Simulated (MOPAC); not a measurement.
# C10H12 (1,2,3,4-tetrahydronaphthalene): PM6-D3, part 2 of 2

MOPAC 23.2.5.

## Step 3: The doublet cation: a geometry optimisation at PM6-D3

The input, job.mop:

```
PM6-D3 CYCLES=300 UHF CHARGE=1 DISP DOUBLET GNORM=0.05 AUX(PRECISION=9) THREADS=1
C10H12

C -1.220366 1 0.197301 1 -2.607912 1
C -0.767981 1 -1.124150 1 -2.543215 1
C -0.112357 1 -1.579833 1 -1.398161 1
C 0.097614 1 -0.723533 1 -0.305497 1
C -0.358615 1 0.607249 1 -0.370404 1
C -1.016775 1 1.056147 1 -1.526426 1
C -0.191691 1 1.560887 1 0.781794 1
C 0.863524 1 1.098380 1 1.794606 1
C 0.655864 1 -0.379559 1 2.142234 1
C 0.838398 1 -1.251389 1 0.893397 1
H -1.730486 1 0.556068 1 -3.498952 1
H -0.925910 1 -1.796442 1 -3.383413 1
H 0.238811 1 -2.608932 1 -1.353800 1
H -1.372662 1 2.083093 1 -1.581579 1
H -1.174504 1 1.669385 1 1.289073 1
H 0.070531 1 2.571616 1 0.409369 1
H 1.876999 1 1.246123 1 1.373264 1
H 0.812156 1 1.721006 1 2.706223 1
H -0.359977 1 -0.528267 1 2.557531 1
H 1.363159 1 -0.694481 1 2.930834 1
H 1.917626 1 -1.314346 1 0.635889 1
H 0.519073 1 -2.289316 1 1.116467 1
```

The run is started by

```sh
$ mopac job.mop
```

job.out:

```text
MOPAC v23.2.5
PM6-D3 CALCULATION RESULTS

 *  PM6-D3     - CORRECT DISPERSION USING D3 METHOD
 *  DOUBLET    - SPIN STATE DEFINED AS A DOUBLET
 *  UHF        - UNRESTRICTED HARTREE-FOCK CALCULATION
 *
 *
 *
 *                 CHARGE ON SYSTEM = +1
 *
 *
 *
 *  THREADS=1  - MULTI-THREADING NOT USED
 *  CYCLES=    - DO A MAXIMUM OF 300 STEPS
 *  GNORM      - EXIT WHEN GRADIENT NORM DROPS BELOW 0.050
 *  AUX        - OUTPUT AUXILIARY INFORMATION
 *  DISP       - PRINT DISPERSION AND HYDROGEN BOND ENERGIES
PM6-D3 CYCLES=300 UHF CHARGE=1 DISP DOUBLET GNORM=0.05 AUX(PRECISION=9) THREADS=1
 C10H12

   ATOM   CHEMICAL          X               Y               Z
  NUMBER   SYMBOL      (ANGSTROMS)     (ANGSTROMS)     (ANGSTROMS)

     1       C         -1.22036600  *   0.19730100  *  -2.60791200  *
     2       C         -0.76798100  *  -1.12415000  *  -2.54321500  *
     3       C         -0.11235700  *  -1.57983300  *  -1.39816100  *
     4       C          0.09761400  *  -0.72353300  *  -0.30549700  *
     5       C         -0.35861500  *   0.60724900  *  -0.37040400  *
     6       C         -1.01677500  *   1.05614700  *  -1.52642600  *
     7       C         -0.19169100  *   1.56088700  *   0.78179400  *
     8       C          0.86352400  *   1.09838000  *   1.79460600  *
     9       C          0.65586400  *  -0.37955900  *   2.14223400  *
    10       C          0.83839800  *  -1.25138900  *   0.89339700  *
    11       H         -1.73048600  *   0.55606800  *  -3.49895200  *
    12       H         -0.92591000  *  -1.79644200  *  -3.38341300  *
    13       H          0.23881100  *  -2.60893200  *  -1.35380000  *
    14       H         -1.37266200  *   2.08309300  *  -1.58157900  *
    15       H         -1.17450400  *   1.66938500  *   1.28907300  *
    16       H          0.07053100  *   2.57161600  *   0.40936900  *
    17       H          1.87699900  *   1.24612300  *   1.37326400  *
    18       H          0.81215600  *   1.72100600  *   2.70622300  *
    19       H         -0.35997700  *  -0.52826700  *   2.55753100  *
    20       H          1.36315900  *  -0.69448100  *   2.93083400  *
    21       H          1.91762600  *  -1.31434600  *   0.63588900  *
    22       H          0.51907300  *  -2.28931600  *   1.11646700  *

          CARTESIAN COORDINATES

    NO.       ATOM           X           Y           Z

     1         C         -1.2204      0.1973     -2.6079
     2         C         -0.7680     -1.1241     -2.5432
     3         C         -0.1124     -1.5798     -1.3982
     4         C          0.0976     -0.7235     -0.3055
     5         C         -0.3586      0.6072     -0.3704
     6         C         -1.0168      1.0561     -1.5264
     7         C         -0.1917      1.5609      0.7818
     8         C          0.8635      1.0984      1.7946
     9         C          0.6559     -0.3796      2.1422
    10         C          0.8384     -1.2514      0.8934
    11         H         -1.7305      0.5561     -3.4990
    12         H         -0.9259     -1.7964     -3.3834
    13         H          0.2388     -2.6089     -1.3538
    14         H         -1.3727      2.0831     -1.5816
    15         H         -1.1745      1.6694      1.2891
    16         H          0.0705      2.5716      0.4094
    17         H          1.8770      1.2461      1.3733
    18         H          0.8122      1.7210      2.7062
    19         H         -0.3600     -0.5283      2.5575
    20         H          1.3632     -0.6945      2.9308
    21         H          1.9176     -1.3143      0.6359
    22         H          0.5191     -2.2893      1.1165

           Empirical Formula: C10 H12  =    22 atoms

      MOLECULAR POINT GROUP   :   C2

 DOUBLET STATE CALCULATION

          UHF CALCULATION, NO. OF ALPHA ELECTRONS =   26
                           NO. OF BETA  ELECTRONS =   25

          Geometry optimization using EF

          DIAGONAL MATRIX USED AS START HESSIAN

 CYCLE:     1 TIME:   0.031 TIME LEFT:  2.00D  GRAD.:   134.375 HEAT:  193.6846
 CYCLE:     2 TIME:   0.023 TIME LEFT:  2.00D  GRAD.:   107.685 HEAT:  192.0930
 CYCLE:     3 TIME:   0.031 TIME LEFT:  2.00D  GRAD.:    39.837 HEAT:  189.8488
 CYCLE:     4 TIME:   0.023 TIME LEFT:  2.00D  GRAD.:    26.041 HEAT:  189.5076
 CYCLE:     5 TIME:   0.016 TIME LEFT:  2.00D  GRAD.:    23.142 HEAT:  189.4017
 CYCLE:     6 TIME:   0.016 TIME LEFT:  2.00D  GRAD.:    25.670 HEAT:  189.3581
 CYCLE:     7 TIME:   0.016 TIME LEFT:  2.00D  GRAD.:    26.640 HEAT:  189.3466
 CYCLE:     8 TIME:   0.023 TIME LEFT:  2.00D  GRAD.:    11.768 HEAT:  189.1935
 CYCLE:     9 TIME:   0.016 TIME LEFT:  2.00D  GRAD.:     8.735 HEAT:  189.1626
 CYCLE:    10 TIME:   0.023 TIME LEFT:  2.00D  GRAD.:     5.567 HEAT:  189.1455
 CYCLE:    11 TIME:   0.016 TIME LEFT:  2.00D  GRAD.:     2.922 HEAT:  189.1353
 CYCLE:    12 TIME:   0.008 TIME LEFT:  2.00D  GRAD.:     5.172 HEAT:  189.1329
 CYCLE:    13 TIME:   0.023 TIME LEFT:  2.00D  GRAD.:     4.613 HEAT:  189.1243
 CYCLE:    14 TIME:   0.016 TIME LEFT:  2.00D  GRAD.:     3.059 HEAT:  189.1190
 CYCLE:    15 TIME:   0.016 TIME LEFT:  2.00D  GRAD.:     3.538 HEAT:  189.1179
 CYCLE:    16 TIME:   0.008 TIME LEFT:  2.00D  GRAD.:     3.860 HEAT:  189.1162
 CYCLE:    17 TIME:   0.016 TIME LEFT:  2.00D  GRAD.:     3.390 HEAT:  189.1152
 CYCLE:    18 TIME:   0.016 TIME LEFT:  2.00D  GRAD.:     2.947 HEAT:  189.1140
 CYCLE:    19 TIME:   0.008 TIME LEFT:  2.00D  GRAD.:     2.816 HEAT:  189.1129
 CYCLE:    20 TIME:   0.008 TIME LEFT:  2.00D  GRAD.:     2.532 HEAT:  189.1123
 CYCLE:    21 TIME:   0.008 TIME LEFT:  2.00D  GRAD.:     1.638 HEAT:  189.1103
 CYCLE:    22 TIME:   0.008 TIME LEFT:  2.00D  GRAD.:     1.386 HEAT:  189.1097
 CYCLE:    23 TIME:   0.008 TIME LEFT:  2.00D  GRAD.:     1.293 HEAT:  189.1090
 CYCLE:    24 TIME:   0.008 TIME LEFT:  2.00D  GRAD.:     0.877 HEAT:  189.1079
 CYCLE:    25 TIME:   0.016 TIME LEFT:  2.00D  GRAD.:     0.992 HEAT:  189.1062
 CYCLE:    26 TIME:   0.023 TIME LEFT:  2.00D  GRAD.:     2.414 HEAT:  189.1030
 CYCLE:    27 TIME:   0.008 TIME LEFT:  2.00D  GRAD.:     1.626 HEAT:  189.1012
 CYCLE:    28 TIME:   0.016 TIME LEFT:  2.00D  GRAD.:     1.254 HEAT:  189.1003
 CYCLE:    29 TIME:   0.016 TIME LEFT:  2.00D  GRAD.:     0.768 HEAT:  189.0993
 CYCLE:    30 TIME:   0.016 TIME LEFT:  2.00D  GRAD.:     0.847 HEAT:  189.0984
 CYCLE:    31 TIME:   0.016 TIME LEFT:  2.00D  GRAD.:     0.446 HEAT:  189.0974
 CYCLE:    32 TIME:   0.008 TIME LEFT:  2.00D  GRAD.:     0.277 HEAT:  189.0971
 CYCLE:    33 TIME:   0.008 TIME LEFT:  2.00D  GRAD.:     0.360 HEAT:  189.0970
 CYCLE:    34 TIME:   0.008 TIME LEFT:  2.00D  GRAD.:     0.228 HEAT:  189.0968
 CYCLE:    35 TIME:   0.008 TIME LEFT:  2.00D  GRAD.:     0.152 HEAT:  189.0967
 CYCLE:    36 TIME:   0.016 TIME LEFT:  2.00D  GRAD.:     0.172 HEAT:  189.0967
 CYCLE:    37 TIME:   0.008 TIME LEFT:  2.00D  GRAD.:     0.124 HEAT:  189.0966
 CYCLE:    38 TIME:   0.008 TIME LEFT:  2.00D  GRAD.:     0.090 HEAT:  189.0966
 CYCLE:    39 TIME:   0.008 TIME LEFT:  2.00D  GRAD.:     0.091 HEAT:  189.0966
 CYCLE:    40 TIME:   0.008 TIME LEFT:  2.00D  GRAD.:     0.094 HEAT:  189.0966
 CYCLE:    41 TIME:   0.008 TIME LEFT:  2.00D  GRAD.:     0.115 HEAT:  189.0966
 CYCLE:    42 TIME:   0.016 TIME LEFT:  2.00D  GRAD.:     0.094 HEAT:  189.0965
 CYCLE:    43 TIME:   0.008 TIME LEFT:  2.00D  GRAD.:     0.080 HEAT:  189.0964
 CYCLE:    44 TIME:   0.008 TIME LEFT:  2.00D  GRAD.:     0.822 HEAT:  189.0965
 CYCLE:    45 TIME:   0.008 TIME LEFT:  2.00D  GRAD.:     0.343 HEAT:  189.0962
 CYCLE:    46 TIME:   0.016 TIME LEFT:  2.00D  GRAD.:     0.165 HEAT:  189.0961
 CYCLE:    47 TIME:   0.008 TIME LEFT:  2.00D  GRAD.:     0.412 HEAT:  189.0959
 CYCLE:    48 TIME:   0.008 TIME LEFT:  2.00D  GRAD.:     0.277 HEAT:  189.0958
 CYCLE:    49 TIME:   0.008 TIME LEFT:  2.00D  GRAD.:     0.499 HEAT:  189.0959
 CYCLE:    50 TIME:   0.008 TIME LEFT:  2.00D  GRAD.:     0.125 HEAT:  189.0957
 CYCLE:    51 TIME:   0.008 TIME LEFT:  2.00D  GRAD.:     0.106 HEAT:  189.0957
 CYCLE:    52 TIME:   0.008 TIME LEFT:  2.00D  GRAD.:     0.101 HEAT:  189.0957
 CYCLE:    53 TIME:   0.016 TIME LEFT:  2.00D  GRAD.:     0.068 HEAT:  189.0956
 CYCLE:    54 TIME:   0.008 TIME LEFT:  2.00D  GRAD.:     0.051 HEAT:  189.0956
 CYCLE:    55 TIME:   0.008 TIME LEFT:  2.00D  GRAD.:     0.053 HEAT:  189.0956
 CYCLE:    56 TIME:   0.008 TIME LEFT:  2.00D  GRAD.:     0.045 HEAT:  189.0955

     GRADIENT =  0.04472 IS LESS THAN CUTOFF =  0.05000

 -------------------------------------------------------------------------------
 PM6-D3 CYCLES=300 UHF CHARGE=1 DISP DOUBLET GNORM=0.05 AUX(PRECISION=9) THREADS=1
 C10H12

     GEOMETRY OPTIMISED USING EIGENVECTOR FOLLOWING (EF).
     SCF FIELD WAS ACHIEVED

                              PM6-D3 CALCULATION

          FINAL HEAT OF FORMATION =        189.09552 KCAL/MOL =     791.17567 KJ/MOL

          TOTAL ENERGY            =     -31818.06868 KCAL/MOL = ELECTRONIC ENERGY + CORE-CORE REPULSION
          ENERGY OF ATOMS         =      32012.57161 KCAL/MOL
                              SUM =        194.50293 KCAL/MOL
          DISPERSION ENERGY       =         -5.40741 KCAL/MOL
                              SUM =        189.09552 KCAL/MOL = FINAL HEAT OF FORMATION

          TOTAL ENERGY            =      -1379.76205 EV
          ELECTRONIC ENERGY       =      -7736.46791 EV
          CORE-CORE REPULSION     =       6356.70587 EV
          COSMO AREA              =        176.10 SQUARE ANGSTROMS
          COSMO VOLUME            =        179.05 CUBIC ANGSTROMS

          GRADIENT NORM           =          0.04472          =       0.00953 PER ATOM
          IONIZATION POTENTIAL    =         14.539805 EV
          ALPHA SOMO LUMO (EV)    =        -14.540 -5.665
          BETA  SOMO LUMO (EV)    =        -14.911 -7.507
          NO. OF ALPHA ELECTRONS  =         26
          NO. OF BETA  ELECTRONS  =         25
          MOLECULAR WEIGHT        =        132.2048         POINT GROUP:  C2

          MOLECULAR DIMENSIONS (Angstroms)

            Atom       Atom       Distance
            H    18    H    12     7.26051
            H    22    H    14     5.50009
            H    19    H    17     2.78996

          SCF CALCULATIONS        =         66

          WALL-CLOCK TIME         =      0.742 SECONDS
          COMPUTATION TIME        =      0.683 SECONDS

   ATOM   CHEMICAL          X               Y               Z
  NUMBER   SYMBOL      (ANGSTROMS)     (ANGSTROMS)     (ANGSTROMS)

     1       C         -1.23130108  *   0.21999566  *  -2.59933877  *
     2       C         -0.75231136  *  -1.14462480  *  -2.53712021  *
     3       C         -0.10175922  *  -1.59948613  *  -1.41291975  *
     4       C          0.10995645  *  -0.75188876  *  -0.29798334  *
     5       C         -0.36596892  *   0.63792836  *  -0.36590018  *
     6       C         -1.03639715  *   1.07144435  *  -1.53577197  *
     7       C         -0.17594566  *   1.56288076  *   0.76808095  *
     8       C          0.86072399  *   1.09646302  *   1.79600777  *
     9       C          0.65784977  *  -0.37801865  *   2.14066531  *
    10       C          0.81860958  *  -1.25528096  *   0.89437929  *
    11       H         -1.74786236  *   0.55586186  *  -3.50963798  *
    12       H         -0.92111512  *  -1.80211356  *  -3.40168651  *
    13       H          0.25952860  *  -2.63780797  *  -1.37006675  *
    14       H         -1.40108195  *   2.10809869  *  -1.58864454  *
    15       H         -1.16995962  *   1.70653342  *   1.27762515  *
    16       H          0.07596075  *   2.59499955  *   0.41632530  *
    17       H          1.88726586  *   1.26887057  *   1.41072135  *
    18       H          0.78661412  *   1.71929964  *   2.71372635  *
    19       H         -0.34182892  *  -0.53766777  *   2.59574788  *
    20       H          1.38526090  *  -0.69437829  *   2.91938624  *
    21       H          1.91203809  *  -1.35022572  *   0.64196362  *
    22       H          0.52435147  *  -2.30875844  *   1.13106065  *

                             CARTESIAN COORDINATES

   1    C       -1.231301079     0.219995664    -2.599338768
   2    C       -0.752311359    -1.144624803    -2.537120213
   3    C       -0.101759222    -1.599486126    -1.412919751
   4    C        0.109956455    -0.751888755    -0.297983343
   5    C       -0.365968923     0.637928355    -0.365900176
   6    C       -1.036397148     1.071444352    -1.535771966
   7    C       -0.175945655     1.562880756     0.768080955
   8    C        0.860723985     1.096463025     1.796007767
   9    C        0.657849771    -0.378018648     2.140665308
  10    C        0.818609577    -1.255280964     0.894379290
  11    H       -1.747862363     0.555861857    -3.509637982
  12    H       -0.921115119    -1.802113558    -3.401686513
  13    H        0.259528599    -2.637807968    -1.370066746
  14    H       -1.401081952     2.108098688    -1.588644544
  15    H       -1.169959618     1.706533422     1.277625152
  16    H        0.075960749     2.594999554     0.416325297
  17    H        1.887265859     1.268870571     1.410721351
  18    H        0.786614118     1.719299640     2.713726354
  19    H       -0.341828917    -0.537667770     2.595747882
  20    H        1.385260898    -0.694378289     2.919386236
  21    H        1.912038090    -1.350225720     0.641963618
  22    H        0.524351468    -2.308758439     1.131060649

           Empirical Formula: C10 H12  =    22 atoms

      MOLECULAR POINT GROUP   :   C2

          ALPHA EIGENVALUES
 -35.23903 -33.48426 -32.05025 -30.41176 -29.80492 -26.62820 -26.17687 -25.98219
 -23.26305 -21.83676 -20.93051 -20.71512 -19.86953 -19.26291 -19.07253 -19.05312
 -18.33866 -17.99971 -17.77955 -17.04928 -16.99587 -15.91762 -15.81402 -15.59005
 -14.73970 -14.53980  -5.66478  -4.72050  -2.87367  -1.50721  -1.30625  -1.15672
  -0.75150  -0.62762  -0.51619  -0.19874  -0.04007   0.08031   0.23623   0.48048
   0.95583   0.97686   1.03773   1.18553   1.32594   1.43543   1.69609   1.81684
   1.84508   2.10439   2.60750   2.60792

           BETA EIGENVALUES
 -35.12159 -33.41927 -31.99761 -30.26872 -29.77730 -26.55010 -26.11834 -25.85990
 -23.19704 -21.77186 -20.85972 -20.60252 -19.75065 -19.13531 -18.87882 -18.86216
 -17.95251 -17.91774 -17.72432 -16.97837 -16.41556 -15.88531 -15.76458 -15.57314
 -14.91142  -7.50717  -4.30085  -4.29247  -2.50839  -1.35628  -1.22864  -1.07484
  -0.64181  -0.53143  -0.45771  -0.16028  -0.00554   0.11678   0.26870   0.52315
   1.00058   1.03911   1.09339   1.24035   1.31552   1.41134   1.72912   1.83790
   1.86401   2.10892   2.60779   2.60932

              NET ATOMIC CHARGES AND DIPOLE CONTRIBUTIONS

  ATOM NO.   TYPE          CHARGE      No. of ELECS.   s-Pop       p-Pop
    1          C           0.010227        3.9898     1.13576     2.85401
    2          C           0.009985        3.9900     1.13574     2.85427
    3          C          -0.277789        4.2778     1.11888     3.15891
    4          C           0.225792        3.7742     1.13916     2.63504
    5          C           0.225714        3.7743     1.13913     2.63515
    6          C          -0.277934        4.2779     1.11885     3.15908
    7          C          -0.351907        4.3519     1.09342     3.25849
    8          C          -0.242549        4.2425     1.08625     3.15630
    9          C          -0.242530        4.2425     1.08624     3.15629
   10          C          -0.351966        4.3520     1.09341     3.25856
   11          H           0.190801        0.8092     0.80920
   12          H           0.190818        0.8092     0.80918
   13          H           0.210772        0.7892     0.78923
   14          H           0.210773        0.7892     0.78923
   15          H           0.211394        0.7886     0.78861
   16          H           0.200673        0.7993     0.79933
   17          H           0.156002        0.8440     0.84400
   18          H           0.166805        0.8332     0.83319
   19          H           0.156001        0.8440     0.84400
   20          H           0.166818        0.8332     0.83318
   21          H           0.211435        0.7886     0.78856
   22          H           0.200663        0.7993     0.79934
 DIPOLE           X         Y         Z       TOTAL
 POINT-CHG.    -0.596    -0.280    -1.548     1.682
 HYBRID        -0.109    -0.051    -0.281     0.306
 SUM           -0.705    -0.331    -1.829     1.988

          ATOMIC ORBITAL ELECTRON POPULATIONS

     Atom    s        px        py        pz
    1  C   1.13576   0.87213   0.95484   1.02704
    2  C   1.13574   0.84734   0.98980   1.01714
    3  C   1.11888   1.05578   1.11239   0.99075
    4  C   1.13916   0.77394   0.92684   0.93426
    5  C   1.13913   0.77204   0.93803   0.92508
    6  C   1.11885   1.05277   1.11568   0.99063
    7  C   1.09342   1.13388   1.09125   1.03335
    8  C   1.08625   1.06457   1.01553   1.07620
    9  C   1.08624   1.17722   0.97050   1.00857
   10  C   1.09341   1.13029   1.12598   1.00229
   11  H   0.80920
   12  H   0.80918
   13  H   0.78923
   14  H   0.78923
   15  H   0.78861
   16  H   0.79933
   17  H   0.84400
   18  H   0.83319
   19  H   0.84400
   20  H   0.83318
   21  H   0.78856
   22  H   0.79934

                    (SZ)    =    0.500000
                    (S**2)  =    0.806394

          ATOMIC ORBITAL SPIN POPULATIONS

    Atom   Total    s     px     py     pz
         Atomic
    1  C  0.2579  0.005  0.184  0.024  0.045
    2  C  0.2574  0.005  0.183  0.023  0.047
    3  C -0.1803 -0.007 -0.116 -0.022 -0.035
    4  C  0.3878  0.008  0.282  0.034  0.065
    5  C  0.3876  0.008  0.276  0.032  0.072
    6  C -0.1806 -0.007 -0.116 -0.021 -0.037
    7  C -0.0050 -0.003  0.009 -0.006 -0.005
    8  C  0.0029  0.000  0.002  0.000  0.001
    9  C  0.0029  0.000  0.000  0.001  0.002
   10  C -0.0050 -0.003  0.006 -0.003 -0.005
   11  H -0.0086 -0.009
   12  H -0.0086 -0.009
   13  H  0.0055  0.005
   14  H  0.0055  0.005
   15  H  0.0276  0.028
   16  H  0.0128  0.013
   17  H  0.0003  0.000
   18  H -0.0004 -0.000
   19  H  0.0003  0.000
   20  H -0.0004 -0.000
   21  H  0.0276  0.028
   22  H  0.0127  0.013

 *                    *
 * JOB ENDED NORMALLY *
 *                    *

 TOTAL JOB TIME:             0.75 SECONDS

 == MOPAC DONE ==
```

It took 0.79 s on 1 thread of AMD EPYC 7R43 (Zen 3), shared host.

Steps, from the record of the run:

```csv
step,energy from the first frame kept (eV),largest force (eV/Å)
0,0.0000,3.0251
3,-0.1811,0.5437
6,-0.1881,0.5440
9,-0.1968,0.1334
12,-0.1978,0.1096
15,-0.1981,0.0731
18,-0.1982,0.0668
21,-0.1984,0.0245
24,-0.1985,0.0165
27,-0.1988,0.0312
30,-0.1989,0.0084
33,-0.1989,0.0030
36,-0.1990,0.0026
39,-0.1990,0.0015
42,-0.1990,0.0015
45,-0.1990,0.0027
48,-0.1990,0.0087
51,-0.1990,0.0018
54,-0.1990,0.0007
55,-0.1990,0.0007
```

After the run. Some bond lengths: C1–C2 1.448 Å, C2–C3 1.376 Å, C3–C4 1.416 Å, C4–C5 1.471 Å, C1–C6 1.376 Å, C5–C6 1.416 Å, C5–C7 1.476 Å, C7–C8 1.533 Å, C8–C9 1.528 Å, C4–C10 1.476 Å, C9–C10 1.533 Å, C1–H11 1.099 Å, C2–H12 1.099 Å, C3–H13 1.100 Å, C6–H14 1.100 Å, C7–H15 1.126 Å. Some angles: C1–C2–C3 120.2°, C2–C1–C6 120.2°, C2–C3–C4 121.1°, C3–C4–C5 118.7°, C3–C4–C10 120.2°, C5–C4–C10 121.0°, C4–C5–C6 118.7°, C4–C5–C7 121.0°, C6–C5–C7 120.3°, C1–C6–C5 121.1°.

## Step 4: Outcome

What follows sums up all 2 parts.

Level: PM6-D3.

| quantity | value |
| --- | --- |
| run 1, PM6-D3: total energy at the end | -51.00852 Eh |
| run 1, PM6-D3: dipole moment | 1.00 D |
| run 1, PM6-D3: HOMO energy | -8.97 eV |
| run 1, PM6-D3: LUMO energy | 0.54 eV |
| run 1, PM6-D3: HOMO–LUMO gap | 9.51 eV |
| run 1, PM6-D3: dispersion energy | -22.81 kJ/mol |
| run 1, PM6-D3: heat of formation | -1.2 kcal/mol |
| doublet cation: total energy at the end | -50.70532 Eh |
| doublet cation: HOMO energy (over α and β) | -14.54 eV |
| doublet cation: LUMO energy (over α and β) | -7.51 eV |
| doublet cation: dispersion energy | -22.62 kJ/mol |
| doublet cation: heat of formation | 189.1 kcal/mol |
| doublet cation: ⟨S²⟩ | 0.806 |
| adiabatic ionisation energy (to the doublet cation, no zero-point term) | 8.252 eV |

In words: The adiabatic ionisation energy (to the doublet cation, no zero-point term) is 8.25 eV (796 kJ/mol). The optimisation (run 1, PM6-D3) took 57 steps and changed the energy by -0.158 eV. The measured heat of formation at 298 K is 6.2 kcal/mol (CRC Handbook of Chemistry and Physics); the method is off by -7.4 kcal/mol. The optimisation (doublet cation) took 55 steps and changed the energy by -0.199 eV.
